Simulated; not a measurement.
# Cl₂H₂MoO₃: single points with varied inputs

Aim: run Cl₂H₂MoO₃ under a spread of inputs, and see what each costs and gives.

The runs use an electronic-structure code, Gaussian basis; the settings change from run to run.

2 further runs of the same task are left out: 2 for a known fault of the program. Runs told in other sessions of the task aren't counted.

## 1. The relaxed structure

An earlier PBE0-D4 in a triple-zeta def2 set relaxation fixed the geometry. Mo takes a core potential in def2 sets; no spin-orbit term is included.

SMILES `[O]=[Mo]([OH])([OH])([Cl])[Cl]`, 8 atoms, charge 0, spin multiplicity 1.

Atoms are counted from 1 here; the program's logs count them from 0.

Bond lengths: O1–Mo2 1.648 Å, Mo2–O3 1.903 Å, Mo2–O4 1.850 Å, Mo2–Cl5 2.272 Å, Mo2–Cl6 2.328 Å, O3–H7 0.962 Å, O4–H8 0.964 Å. Angles: O1–Mo2–O3 113.0°, O1–Mo2–O4 101.8°, O1–Mo2–Cl5 108.7°, O1–Mo2–Cl6 99.0°, O3–Mo2–O4 82.5°, O3–Mo2–Cl5 138.0°, O3–Mo2–Cl6 82.0°, O4–Mo2–Cl5 93.3°, O4–Mo2–Cl6 157.6°, Cl5–Mo2–Cl6 87.6°, Mo2–O3–H7 115.7°, Mo2–O4–H8 124.0°.

Coordinates:

```
O    -1.5923   -0.6848    0.9893
Mo   -0.4386    0.0609    0.0796
O     1.3282   -0.4907    0.5210
O    -0.2086   -1.1447   -1.3052
Cl   -1.4444    1.6007   -1.2548
Cl    0.0941    1.8063    1.5246
H     1.7581    0.0079    1.2224
H     0.5956   -1.2125   -1.8326
```

## 2. SPW92/ANO-RCC-VTZP

Options: high accuracy, the search for lower states set to full.

in.yaml reads:

```yaml
crystal:
  periodic: [false, false, false]
  atoms:
    - {symbol: O, position_ang: [-1.592278, -0.684839, 0.989274]}
    - {symbol: Mo, position_ang: [-0.438604, 0.060875, 0.079624]}
    - {symbol: O, position_ang: [1.328188, -0.490706, 0.520971]}
    - {symbol: O, position_ang: [-0.208570, -1.144697, -1.305158]}
    - {symbol: Cl, position_ang: [-1.444420, 1.600736, -1.254766]}
    - {symbol: Cl, position_ang: [0.094105, 1.806326, 1.524569]}
    - {symbol: H, position_ang: [1.758062, 0.007853, 1.222406]}
    - {symbol: H, position_ang: [0.595618, -1.212548, -1.832619]}
basis:
  gaussian: {orbitals: ANO-RCC-VTZP}
hamiltonian: {xc: {name: SPW92}}
accuracy: high
scf: {lower_state_search: full}
```

Started as:

```console
> dft run in.yaml --threads 4 --pin off --events-out ev --progress --plain --max-ram 11315MiB
```

Log:

```text
Functional definition: SPW92
  name "SPW92"
  cite "Dirac, Proc. Camb. Phil. Soc. 26, 376 (1930) doi:10.1017/S0305004100016108"
  cite "Slater, Phys. Rev. 81, 385 (1951) doi:10.1103/PhysRev.81.385"
  cite "Perdew & Wang, Phys. Rev. B 45, 13244 (1992) doi:10.1103/PhysRevB.45.13244"
  exchange = slater_x
  correlation = pw_c
4862 factors; integrals over basis functions are off by at most 4.7e-9 eV
mean field evaluation 1: about -141199.4865 eV, gradient 1.1e2 eV
mean field evaluation 2: about -141199.4834 eV, gradient 1.1e2 eV
mean field evaluation 4: about -141209.0017 eV, gradient 7.7e1 eV
mean field evaluation 8: about -141219.9946 eV, gradient 1.1e1 eV
mean field evaluation 16: about -141220.2138 eV, gradient 2.8e-2 eV
mean field evaluation 32: about -141108.7533 eV, gradient 1.9e2 eV
mean field evaluation 64: about -141220.2138 eV, gradient 1.2e-7 eV
mean field evaluation 96: about -141220.2138 eV, gradient 2.3e-7 eV
mean field evaluation 128: about -141220.2138 eV, gradient 7.0e-8 eV
mean field -141220.21380669 eV, -5189.7471348970 hartree, gradient 7.9e-8 eV, S^2 0.000000; 3 other end points of the search recorded, 0 dependent functions left out
reference -141220.21381375 eV, -5189.7471351562 hartree; 51, 51 occupied and 203, 203 virtual orbitals, 4862 factors
Total energy: -141220.21381375 eV, -5189.7471351562 hartree
Relativity: scalar
```

It took 2.5 min on 4 threads of Arm Neoverse V2, shared host; peak memory 2.2 GiB.

## 3. B2PLYP/STO-3G

Edit in.yaml of step 2 so:

```diff
@@ -12,5 +12,4 @@
 basis:
-  gaussian: {orbitals: ANO-RCC-VTZP}
-hamiltonian: {xc: {name: SPW92}}
-accuracy: high
-scf: {lower_state_search: full}
+  gaussian: {orbitals: STO-3G}
+hamiltonian: {xc: {name: B2PLYP}}
+output: {forces: true}
```

Same command.

Log:

```text
Functional definition: B2PLYP
  name "B2PLYP"
  cite "Grimme, J. Chem. Phys. 124, 034108 (2006) doi:10.1063/1.2148954"
  cite "Becke, Phys. Rev. A 38, 3098 (1988) doi:10.1103/PhysRevA.38.3098"
  cite "Lee, Yang & Parr, Phys. Rev. B 37, 785 (1988) doi:10.1103/PhysRevB.37.785"
  parameter a = 0.53
  parameter c = 0.27
  exchange = (1 - a)*b88_x + a*exact_x
  correlation = (1 - c)*lyp_c + c*(mp2_os + mp2_ss)
788 factors; integrals over basis functions are off by at most 2.1e-4 eV
mean field evaluation 1: about -137973.7146 eV, gradient 7.3e1 eV
mean field evaluation 2: about -137973.7507 eV, gradient 7.3e1 eV
mean field evaluation 4: about -137987.3797 eV, gradient 2.6e1 eV
mean field evaluation 8: about -137989.4840 eV, gradient 2.8e-1 eV
mean field evaluation 16: about -137989.4821 eV, gradient 5.6e-5 eV
mean field evaluation 32: about -137944.8552 eV, gradient 6.3e1 eV
mean field -137989.48207253 eV, -5071.0199335351 hartree, gradient 3.2e-6 eV, S^2 0.000000; 0 other end points of the search recorded, 0 dependent functions left out
27 core orbitals not correlated: weight in the atoms' cores, before any rotation towards them, 0.999 or more for the frozen orbitals, at most 0.000 for the correlated occupied ones
reference -137989.48219897 eV, -5071.0199381816 hartree; 24, 24 occupied and 11, 11 virtual orbitals, 788 factors
second order -17.66935763 eV of doubles, -0.00000000 eV of singles
the calculation of the forces begins
Total energy: -137994.25292553 eV, -5071.1952591490 hartree
Atom 0 at    -1.592278    -0.684839     0.989274 Å, force    -0.963097    -0.823924     0.945612 eV/Å
Atom 1 at    -0.438604     0.060875     0.079624 Å, force     2.267421    -0.235459    -1.569279 eV/Å
Atom 2 at     1.328188    -0.490706     0.520971 Å, force    -2.150487    -1.579185    -2.405435 eV/Å
Atom 3 at    -0.208570    -1.144697    -1.305158 Å, force    -2.691704     0.511761     2.524013 eV/Å
Atom 4 at    -1.444420     1.600736    -1.254766 Å, force    -0.235906     0.314605    -0.337303 eV/Å
Atom 5 at     0.094105     1.806326     1.524569 Å, force     0.123754     0.118363     0.274714 eV/Å
Atom 6 at     1.758062     0.007853     1.222406 Å, force     1.145495     1.699442     2.239376 eV/Å
Atom 7 at     0.595618    -1.212548    -1.832619 Å, force     2.504523    -0.005603    -1.671698 eV/Å
Dipole moment:     0.453491    -0.829087    -0.232932 e Å
```

It took 3.7 s on 4 threads of Arm Neoverse V2, shared host.

Largest force 3.725 eV/Å, dipole 4.67 D.

## 4. revPBE/STO-3G

Options: atoms shaken by 0.03 Å, a grid of angular degree 23, D4 dispersion, relativity set to scalar.

in.yaml reads:

```yaml
crystal:
  periodic: [false, false, false]
  atoms:
    - {symbol: O, position_ang: [-1.603486, -0.678670, 0.995024]}
    - {symbol: Mo, position_ang: [-0.425507, 0.051167, 0.051838]}
    - {symbol: O, position_ang: [1.342023, -0.471588, 0.564778]}
    - {symbol: O, position_ang: [-0.204316, -1.140774, -1.290010]}
    - {symbol: Cl, position_ang: [-1.497209, 1.601102, -1.308246]}
    - {symbol: Cl, position_ang: [0.083165, 1.839244, 1.519557]}
    - {symbol: H, position_ang: [1.741334, 0.009712, 1.222165]}
    - {symbol: H, position_ang: [0.558081, -1.210619, -1.826332]}
basis:
  gaussian: {orbitals: STO-3G, final_grid: {core_spheres: 8, valence_spheres: 7, degree: 23}}
hamiltonian: {xc: {name: revPBE}, dispersion: d4, pseudopotentials: {relativity: scalar}}
```

The command is unchanged.

Log:

```text
Functional definition: revPBE
  name "revPBE"
  cite "Zhang & Yang, Phys. Rev. Lett. 80, 890 (1998) doi:10.1103/PhysRevLett.80.890"
  cite "Perdew, Burke & Ernzerhof, Phys. Rev. Lett. 77, 3865 (1996) doi:10.1103/PhysRevLett.77.3865"
  parameter kappa = 1.245
  parameter beta = 0.06672455060314922
  exchange = pbe_x(kappa = kappa, mu = beta*pi^2/3)
  correlation = pbe_c(beta = beta)
787 factors; integrals over basis functions are off by at most 2.2e-4 eV
mean field evaluation 1: about -139466.0715 eV, gradient 6.7e1 eV
mean field evaluation 2: about -139228.2012 eV, gradient 2.5e2 eV
mean field evaluation 4: about -139476.9831 eV, gradient 2.6e1 eV
mean field evaluation 8: about -139478.9414 eV, gradient 3.0e0 eV
mean field evaluation 16: about -139478.8970 eV, gradient 4.9e-3 eV
mean field -139478.89702130 eV, -5125.7549233408 hartree, gradient 9.0e-6 eV, S^2 0.000000; 0 other end points of the search recorded, 0 dependent functions left out
reference -139478.89705187 eV, -5125.7549244642 hartree; 51, 51 occupied and 11, 11 virtual orbitals, 787 factors
Total energy: -139479.61788085 eV, -5125.7814144404 hartree
Relativity: scalar
```

Run time: 0.6 s. Hardware: 4 threads of Arm Neoverse V2, shared host.

## 5. wB97/def2-SVPD

This run has multiplicity 3, high accuracy.

in.yaml reads:

```yaml
crystal:
  periodic: [false, false, false]
  atoms:
    - {symbol: O, position_ang: [-1.592278, -0.684839, 0.989274]}
    - {symbol: Mo, position_ang: [-0.438604, 0.060875, 0.079624]}
    - {symbol: O, position_ang: [1.328188, -0.490706, 0.520971]}
    - {symbol: O, position_ang: [-0.208570, -1.144697, -1.305158]}
    - {symbol: Cl, position_ang: [-1.444420, 1.600736, -1.254766]}
    - {symbol: Cl, position_ang: [0.094105, 1.806326, 1.524569]}
    - {symbol: H, position_ang: [1.758062, 0.007853, 1.222406]}
    - {symbol: H, position_ang: [0.595618, -1.212548, -1.832619]}
basis:
  gaussian: {orbitals: def2-SVPD}
magnetization: {spin_polarized: true, initial_magnetization: 2}
hamiltonian: {xc: {name: wB97}}
accuracy: high
```

Same command.

Log:

```text
Functional definition: wB97
  name "wB97"
  cite "Chai & Head-Gordon, J. Chem. Phys. 128, 084106 (2008) doi:10.1063/1.2834918"
  cite "Becke, J. Chem. Phys. 107, 8554 (1997) doi:10.1063/1.475007"
  parameter omega = 0.4/bohr
  parameter cx1 = 1.13116
  parameter cx2 = -2.74915
  parameter cx3 = 12.0900
  parameter cx4 = -5.71642
  parameter css1 = -2.55352
  parameter css2 = 11.8926
  parameter css3 = -26.9452
  parameter css4 = 17.0927
  parameter cos1 = 3.99051
  parameter cos2 = -17.0066
  parameter cos3 = 1.07292
  parameter cos4 = 8.88211
  # The coefficients of nought are those of the uniform gas.
  exchange = spin_sum(e_x_unif_sr(omega)*poly(b97_u_x, 1, cx1, cx2, cx3, cx4)) + exact_x_lr(omega)
  correlation = spin_sum(e_c_pw_same_spin*poly(b97_u_same, 1, css1, css2, css3, css4))
      + integral(e_c_pw_opposite_spin*poly(b97_u_opposite, 1, cos1, cos2, cos3, cos4))
3431 factors; integrals over basis functions are off by at most 3.3e-9 eV
969 factors; integrals over basis functions are off by at most 1.8e-9 eV
mean field evaluation 1: about -33048.5783 eV, gradient 6.4e1 eV
mean field evaluation 2: about -32988.3545 eV, gradient 1.5e2 eV
mean field evaluation 4: about -33062.7846 eV, gradient 1.2e1 eV
mean field evaluation 8: about -33063.2949 eV, gradient 5.6e-1 eV
mean field evaluation 16: about -33063.3163 eV, gradient 7.5e-2 eV
mean field evaluation 32: about -33063.3186 eV, gradient 4.6e-3 eV
mean field evaluation 64: about -33063.3186 eV, gradient 1.9e-6 eV
mean field evaluation 96: about -33062.6624 eV, gradient 3.7e0 eV
mean field -33063.31863458 eV, -1215.0545486986 hartree, gradient 8.7e-8 eV, S^2 2.012230; 6 other end points of the search recorded, 0 dependent functions left out
reference -33063.31863331 eV, -1215.0545486520 hartree; 38, 36 occupied and 135, 137 virtual orbitals, 3431 factors
Total energy: -33063.31863331 eV, -1215.0545486520 hartree
```

Run time: 2.6 min. Hardware: 4 threads of Arm Neoverse V2, shared host; peak memory 2.1 GiB.

⟨S²⟩ 2.012.

## 6. r2SCAN/def2-SVP

Set apart from the defaults: charge -1, multiplicity 2, atoms shaken by 0.03 Å, density fitting with def2-universal-jkfit, a grid of angular degree 47, finite nuclei, D4 dispersion, relativity set to none.

in.yaml reads:

```yaml
crystal:
  periodic: [false, false, false]
  atoms:
    - {symbol: O, position_ang: [-1.614280, -0.673666, 1.003205]}
    - {symbol: Mo, position_ang: [-0.444641, 0.037548, 0.103534]}
    - {symbol: O, position_ang: [1.337705, -0.508751, 0.540616]}
    - {symbol: O, position_ang: [-0.172433, -1.087485, -1.291020]}
    - {symbol: Cl, position_ang: [-1.443753, 1.578562, -1.278903]}
    - {symbol: Cl, position_ang: [0.103736, 1.781492, 1.536908]}
    - {symbol: H, position_ang: [1.797000, 0.006507, 1.179401]}
    - {symbol: H, position_ang: [0.526159, -1.165677, -1.803663]}
basis:
  gaussian: {orbitals: def2-SVP, fitting: {mean_field: def2-universal-jkfit}, final_grid: {core_spheres: 20, valence_spheres: 16, degree: 47}, nuclear_model: gaussian}
total_charge: -1
magnetization: {spin_polarized: true, initial_magnetization: 1}
hamiltonian: {xc: {name: r2SCAN}, dispersion: d4, pseudopotentials: {relativity: none}}
output: {forces: true}
```

The command is unchanged.

Log:

```text
Functional definition: r2SCAN
  name "r2SCAN"
  cite "Furness, Kaplan, Ning, Perdew & Sun, J. Phys. Chem. Lett. 11, 8208 (2020) doi:10.1021/acs.jpclett.0c02405"
  cite "Furness, Kaplan, Ning, Perdew & Sun, J. Phys. Chem. Lett. 11, 9248 (2020) doi:10.1021/acs.jpclett.0c03077"
  parent r2scan
  parameter k0 = 0.174
  parameter k1 = 0.065
  parameter a1 = 4.9479
  exchange = r2scan_x(k0 = k0, k1 = k1, a1 = a1)
  correlation = r2scan_c
778 factors; integrals over basis functions are off by at most 1.4e-1 eV
mean field evaluation 1: about -33056.5150 eV, gradient 5.2e1 eV
mean field evaluation 2: about -32905.3273 eV, gradient 2.0e2 eV
mean field evaluation 4: about -33064.0440 eV, gradient 2.4e1 eV
mean field evaluation 8: about -33066.1816 eV, gradient 4.5e-1 eV
mean field evaluation 16: about -33066.1837 eV, gradient 8.6e-4 eV
mean field -33066.18367591 eV, -1215.1598370255 hartree, gradient 4.3e-5 eV, S^2 0.755120; 0 other end points of the search recorded, 0 dependent functions left out
the calculation of the forces begins
reference -33066.18371272 eV, -1215.1598383781 hartree; 38, 37 occupied and 81, 82 virtual orbitals, 778 factors
Total energy: -33066.25598227 eV, -1215.1624942352 hartree
Atom 0 at    -1.614280    -0.673666     1.003205 Å, force    -1.957352    -1.524953     1.431995 eV/Å
Atom 1 at    -0.444641     0.037548     0.103534 Å, force     0.789804     2.141621     2.170853 eV/Å
Atom 2 at     1.337705    -0.508751     0.540616 Å, force     0.659159    -1.603259    -1.140077 eV/Å
Atom 3 at    -0.172433    -1.087485    -1.291020 Å, force    -5.245691    -1.699190     0.321173 eV/Å
Atom 4 at    -1.443753     1.578562    -1.278903 Å, force    -0.610775     0.924593    -1.116065 eV/Å
Atom 5 at     0.103736     1.781492     1.536908 Å, force     0.400267     1.470061     0.932129 eV/Å
Atom 6 at     1.797000     0.006507     1.179401 Å, force     0.350497     1.019762     1.139321 eV/Å
Atom 7 at     0.526159    -1.165677    -1.803663 Å, force     5.614091    -0.728635    -3.739330 eV/Å
Dipole moment:     0.447061    -0.153680    -0.206615 e Å
```

Run time: 7.5 s. Hardware: 4 threads of Arm Neoverse V2, shared host.

Largest force 6.785 eV/Å, ⟨S²⟩ 0.755.

## 7. r2SCAN0/x2c-TZVPPall

This run has charge -1, multiplicity 2, finite nuclei.

in.yaml reads:

```yaml
crystal:
  periodic: [false, false, false]
  atoms:
    - {symbol: O, position_ang: [-1.592278, -0.684839, 0.989274]}
    - {symbol: Mo, position_ang: [-0.438604, 0.060875, 0.079624]}
    - {symbol: O, position_ang: [1.328188, -0.490706, 0.520971]}
    - {symbol: O, position_ang: [-0.208570, -1.144697, -1.305158]}
    - {symbol: Cl, position_ang: [-1.444420, 1.600736, -1.254766]}
    - {symbol: Cl, position_ang: [0.094105, 1.806326, 1.524569]}
    - {symbol: H, position_ang: [1.758062, 0.007853, 1.222406]}
    - {symbol: H, position_ang: [0.595618, -1.212548, -1.832619]}
basis:
  gaussian: {orbitals: x2c-TZVPPall, nuclear_model: gaussian}
total_charge: -1
magnetization: {spin_polarized: true, initial_magnetization: 1}
hamiltonian: {xc: {name: r2SCAN0}}
output: {forces: true}
```

Same command.

Log:

```text
Functional definition: r2SCAN0
  name "r2SCAN0"
  cite "Bursch, Neugebauer, Ehlert & Grimme, J. Chem. Phys. 156, 134105 (2022) doi:10.1063/5.0086040"
  cite "Furness, Kaplan, Ning, Perdew & Sun, J. Phys. Chem. Lett. 11, 8208 (2020) doi:10.1021/acs.jpclett.0c02405"
  cite "Furness, Kaplan, Ning, Perdew & Sun, J. Phys. Chem. Lett. 11, 9248 (2020) doi:10.1021/acs.jpclett.0c03077"
  parent r2scan
  parameter a = 0.25
  parameter k0 = 0.174
  parameter k1 = 0.065
  parameter a1 = 4.9479
  exchange = (1 - a)*r2scan_x(k0 = k0, k1 = k1, a1 = a1) + a*exact_x
  correlation = r2scan_c
1788 factors; their error is unknown
mean field evaluation 1: about -141460.2022 eV, gradient 5.4e1 eV
mean field evaluation 2: about -141362.9245 eV, gradient 1.9e2 eV
mean field evaluation 4: about -141468.4143 eV, gradient 1.6e1 eV
mean field evaluation 8: about -141469.3275 eV, gradient 1.6e-1 eV
mean field evaluation 16: about -141469.5595 eV, gradient 2.6e-3 eV
mean field -141469.55952878 eV, -5198.9104211712 hartree, gradient 6.6e-5 eV, S^2 0.756596; 2 other end points of the search recorded, 0 dependent functions left out
the calculation of the forces begins
reference -141469.55955498 eV, -5198.9104221339 hartree; 52, 51 occupied and 232, 233 virtual orbitals, 1788 factors
Total energy: -141469.55955498 eV, -5198.9104221339 hartree
Relativity: scalar
Atom 0 at    -1.592278    -0.684839     0.989274 Å, force    -0.560173    -0.459693     0.323514 eV/Å
Atom 1 at    -0.438604     0.060875     0.079624 Å, force    -0.395588     0.221790     2.461691 eV/Å
Atom 2 at     1.328188    -0.490706     0.520971 Å, force     1.509663    -0.417344     0.202058 eV/Å
Atom 3 at    -0.208570    -1.144697    -1.305158 Å, force     0.637110    -1.391223    -2.913726 eV/Å
Atom 4 at    -1.444420     1.600736    -1.254766 Å, force    -0.579478     0.893805    -1.160900 eV/Å
Atom 5 at     0.094105     1.806326     1.524569 Å, force     0.313890     1.209020     0.730891 eV/Å
Atom 6 at     1.758062     0.007853     1.222406 Å, force    -0.456831    -0.056992    -0.313067 eV/Å
Atom 7 at     0.595618    -1.212548    -1.832619 Å, force    -0.468593     0.000637     0.669538 eV/Å
Dipole moment:     0.406743    -0.114288    -0.178690 e Å
```

Wall time 37 s (4 threads of Arm Neoverse V2, shared host); peak memory 1.7 GiB.

Largest force 3.291 eV/Å, ⟨S²⟩ 0.757.

## 8. All runs side by side

```
               level  charge  multiplicity  geometry  functions  energy (eV)     time
  SPW92/ANO-RCC-VTZP       0             1   relaxed        254  -141220.214  2.5 min
       B2PLYP/STO-3G       0             1   relaxed         62  -137994.253    3.7 s
       revPBE/STO-3G       0             1    shaken         62  -139479.618    0.6 s
      wB97/def2-SVPD       0             3   relaxed        173   -33063.319  2.6 min
     r2SCAN/def2-SVP      -1             2    shaken        119   -33066.256    7.5 s
r2SCAN0/x2c-TZVPPall      -1             2   relaxed        284  -141469.560     37 s
```

## 9. Outcome

| quantity | value |
| --- | --- |
| runs | 6 |
| quickest | revPBE/STO-3G, 0.6 s |
| slowest | wB97/def2-SVPD, 2.6 min |
| spread of total energies, same state and geometry | 3226.0 eV |

In words: wB97/def2-SVPD took 256 times as long as revPBE/STO-3G. The jobs differ in tasks and options as well as level. Total energies at one charge and spin differ by 3226 eV between levels, so only differences within one level mean anything. Some of these runs are scalar-relativistic and others not, which shifts the totals of all-electron atoms past neon by several eV an atom and more; core potentials, where a basis has them, take the core out of the total altogether. At the PBE0-D4/def2-TZVP geometry and in the same state, the sound runs without point charges leave forces up to 3.73 eV/Å (B2PLYP/STO-3G).
